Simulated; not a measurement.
**CH7FSiSn: inputs that go wrong**

Aim: try 3 inputs for CH7FSiSn as typed, read how each ends, and find what has to change.

Program: an electronic-structure code, Gaussian basis. Level of theory: the settings change from run to run. These are calculated values, not measurements.

**1. The relaxed structure**

An earlier PBE0-D4 in a triple-zeta def2 set relaxation fixed the geometry. Sn takes a core potential in def2 sets; no spin-orbit term is included.

11 atoms, charge 0, spin multiplicity 1.

Atoms are counted from 1 here; the program's logs count them from 0.

Bond lengths: C1–Sn2 2.131 Å, C1–H5 1.091 Å, C1–H6 1.090 Å, C1–H7 1.090 Å, Sn2–F3 1.939 Å, Sn2–Si4 2.567 Å, Sn2–H8 1.713 Å, Si4–H9 1.488 Å, Si4–H10 1.485 Å, Si4–H11 1.485 Å. Angles: Sn2–C1–H5 110.4°, Sn2–C1–H6 108.9°, Sn2–C1–H7 109.6°, H5–C1–H6 109.3°, H5–C1–H7 109.3°, H6–C1–H7 109.3°, C1–Sn2–F3 103.4°, C1–Sn2–Si4 116.6°, C1–Sn2–H8 112.1°, F3–Sn2–Si4 104.1°, F3–Sn2–H8 103.5°, Si4–Sn2–H8 115.0°, Sn2–Si4–H9 109.2°, Sn2–Si4–H10 109.5°, Sn2–Si4–H11 110.0°, H9–Si4–H10 109.0°, H9–Si4–H11 109.2°, H10–Si4–H11 109.8°.

**2. Attempt 1**

in.yaml

```yaml
crystal:
  periodic: [true, true, true]
  atoms:
    - {symbol: C, position_ang: [0.087232, 1.581931, 0.948718]}
    - {symbol: Sn, position_ang: [0.398252, -0.357191, 0.756926]}
    - {symbol: F, position_ang: [2.405462, -0.491468, 0.921806]}
    - {symbol: Si, position_ang: [-0.513041, -1.324511, -1.578877]}
    - {symbol: H, position_ang: [-1.035290, 1.805914, 0.712800]}
    - {symbol: H, position_ang: [0.384840, 2.134177, 1.857799]}
    - {symbol: H, position_ang: [0.336705, 2.427246, 0.072869]}
    - {symbol: H, position_ang: [-0.537314, -1.012393, 2.344188]}
    - {symbol: H, position_ang: [-1.612442, -1.394309, -1.692311]}
    - {symbol: H, position_ang: [0.525342, -0.581581, -2.704698]}
    - {symbol: H, position_ang: [0.146103, -2.818533, -1.471543]}
basis:
  gaussian: {orbitals: def2-mTZVP, final_grid: {core_spheres: 20, valence_spheres: 16, degree: 47}}
hamiltonian: {xc: {name: LC-wPBE}}
output: {forces: true}
```

Command:

```
> dft run in.yaml --threads 4 --pin off --events-out ev --progress --plain --max-ram 10444MiB
```

Output:

```text
Error: YAML parse error: error: line 2 column 3: crystal: missing field `lattice` (a structure is typed as `lattice` and `atoms`, a molecule's as `atoms` in Å alone, or read from a run's directory, `checkpoint`)
 --> <input>:2:3
  |
1 | crystal:
2 |   periodic: [true, true, true]
  |   ^ crystal: missing field `lattice` (a structure is typed as `lattice` and `atoms`, a molecule's as `atoms` in Å alone, or read from a run's directory, `checkpoint`)
3 |   atoms:
4 |     - {symbol: C, position_ang: [0.087232, 1.581931, 0.948718]}
  |
```

Wall time 0.05 s (4 threads of AMD EPYC 7B13, shared host).

**Diagnosis.** Refused before any calculation. The molecule is marked periodic without a cell. Its coordinates are also moved off the relaxed structure (shortest distance 1.10 Å, against 1.09 Å), and have to be restored too. To mend it, set periodic to false, or give a lattice.

**3. Attempt 2**

in.yaml

```yaml
crystal:
  periodic: [false, false, false]
  atoms:
    - {symbol: C, position_ang: [-0.041572, 1.774917, 0.901423]}
    - {symbol: Sn, position_ang: [0.242271, -0.331189, 0.739573]}
    - {symbol: F, position_ang: [2.164725, -0.538692, 0.886532]}
    - {symbol: Si, position_ang: [-0.331791, -1.399563, -1.523094]}
    - {symbol: H, position_ang: [-1.105328, 2.016206, 0.891703]}
    - {symbol: H, position_ang: [0.396844, 2.120064, 1.837837]}
    - {symbol: H, position_ang: [0.448793, 2.275509, 0.067084]}
    - {symbol: H, position_ang: [-0.356933, -1.168085, 2.108345]}
    - {symbol: H, position_ang: [-1.801188, -1.322587, -1.742707]}
    - {symbol: H, position_ang: [0.359489, -0.660714, -2.610539]}
    - {symbol: H, position_ang: [0.090090, -2.822966, -1.535456]}
basis:
  gaussian: {orbitals: def2-TZVPP}
total_charge: -3
magnetization: {spin_polarized: true, initial_magnetization: 1}
hamiltonian: {xc: {name: wB97M-V}}
```

Launched as before.

Output:

```text
Functional definition: wB97M-V
  name "wB97M-V"
  cite "Mardirossian & Head-Gordon, J. Chem. Phys. 144, 214110 (2016) doi:10.1063/1.4952647"
  cite "Becke, J. Chem. Phys. 107, 8554 (1997) doi:10.1063/1.475007"
  cite "Vydrov & Van Voorhis, J. Chem. Phys. 133, 244103 (2010) doi:10.1063/1.3521275"
  # Of w^i u^j: cxij and so on, Table III.
  parameter omega = 0.3/bohr
  parameter cx = 0.15
  parameter cx01 = 1.007
  parameter cx10 = 0.259
  parameter css00 = 0.443
  parameter css04 = -1.437
  parameter css10 = -4.535
  parameter css20 = -3.390
  parameter css43 = 4.278
  parameter cos00 = 1.000
  parameter cos10 = 1.358
  parameter cos20 = 2.924
  parameter cos21 = -8.812
  parameter cos60 = -1.390
  parameter cos61 = 9.142
  parameter b = 6.0
  parameter c = 0.01
  gx(w, u) = 1 - cx + cx01*u + cx10*w
  gss(w, u) = css00 + css04*u^4 + css10*w + css20*w^2 + css43*w^4*u^3
  gos(w, u) = cos00 + cos10*w + (cos20 + cos21*u)*w^2 + (cos60 + cos61*u)*w^6
  exchange = spin_sum(e_x_unif_sr(omega)*gx(b97_w, b97_u_x)) + cx*exact_x_sr(omega) + exact_x_lr(omega)
  correlation = spin_sum(e_c_pw_mod_same_spin*gss(b97_w, b97_u_same))
      + integral(e_c_pw_mod_opposite_spin*gos(b97_w_opposite, b97_u_opposite)) + vv10(b, c)
1472 factors; their error is unknown
349 factors; integrals over basis functions are off by at most 1.1e-5 eV
mean field evaluation 1: about -17542.8870 eV, gradient 6.7e1 eV
mean field evaluation 2: about -17529.0572 eV, gradient 9.7e1 eV
mean field evaluation 4: about -17560.2865 eV, gradient 5.8e0 eV
mean field evaluation 8: about -17560.4885 eV, gradient 2.8e-1 eV
mean field evaluation 16: about -17560.6074 eV, gradient 8.4e-1 eV
mean field evaluation 32: about -17543.3745 eV, gradient 5.4e1 eV
mean field evaluation 64: about -17560.3744 eV, gradient 3.7e-1 eV
Error: SIGTERM received: run cancelled behind 94 evaluations of the mean field
```

Run time: 91 s. Hardware: 4 threads of AMD EPYC 7B13, shared host.

What is wrong: Time ran out. The charge is far from anything that the molecule holds. The typed spin has to follow the charge. It asks for charge -3; the species has 0. Cure: type the charge that the molecule really has.

**4. Attempt 3**

in.yaml

```yaml
crystal:
  periodic: [false, false, false]
  atoms:
    - {symbol: C, position_ang: [-0.024379, 1.461106, 0.787926]}
    - {symbol: Sn, position_ang: [0.286212, -0.223680, 0.963965]}
    - {symbol: F, position_ang: [2.236705, -0.580395, 0.739446]}
    - {symbol: Si, position_ang: [-0.235639, -1.131148, -1.661357]}
    - {symbol: H, position_ang: [-1.186025, 2.139281, 0.767115]}
    - {symbol: H, position_ang: [0.362801, 2.142960, 1.947658]}
    - {symbol: H, position_ang: [0.658944, 2.253098, 0.117063]}
    - {symbol: H, position_ang: [-0.369817, -1.218095, 2.322426]}
    - {symbol: H, position_ang: [-2.043064, -1.213781, -1.824355]}
    - {symbol: H, position_ang: [0.324096, -0.700190, -2.440265]}
    - {symbol: H, position_ang: [0.050715, -2.844400, -1.512139]}
basis:
  gaussian: {orbitals: def2-mTZVPP}
magnetization: {spin_polarized: true, initial_magnetization: 2}
hamiltonian: {xc: {name: HF}}
correlation: {method: mp2, frozen_orbitals: {C: 0}}
```

Launched as before.

Output:

```text
Functional definition: HF
  name "HF"
  cite "Fock, Z. Phys. 61, 126 (1930) doi:10.1007/BF01340294"
  parent pbe
  exchange = exact_x
  correlation = 0
Error: "frozen_orbitals" has no count for Sn
```

Run time: 0.1 s. Hardware: 4 threads of AMD EPYC 7B13, shared host.

What is wrong: The program refused the input. Frozen orbitals are typed for one element alone, and the program wants a count for each. It also asks for charge 0 and multiplicity 3, another species or state than the molecule above. Its coordinates are also moved off the relaxed structure (shortest distance 1.05 Å, against 1.09 Å), and have to be restored too. Fix: leave frozen_orbitals out, or give every element a count that its core really has, and set charge and spin to those of the species named.

**5. Summary**

| attempt | level | ended | cause | time |
| --- | --- | --- | --- | --- |
| 1 | LC-wPBE/def2-mTZVP | refused | the molecule is marked periodic without a cell | 0.05 s |
| 2 | wB97M-V/def2-TZVPP | timeout | the charge is far from anything that the molecule holds | 91 s |
| 3 | MP2/def2-mTZVPP | refused | frozen orbitals are typed for one element alone, and the program wants a count for each | 0.1 s |

In words: 2 refused, 1 timeout. A refusal costs next to no computing time.
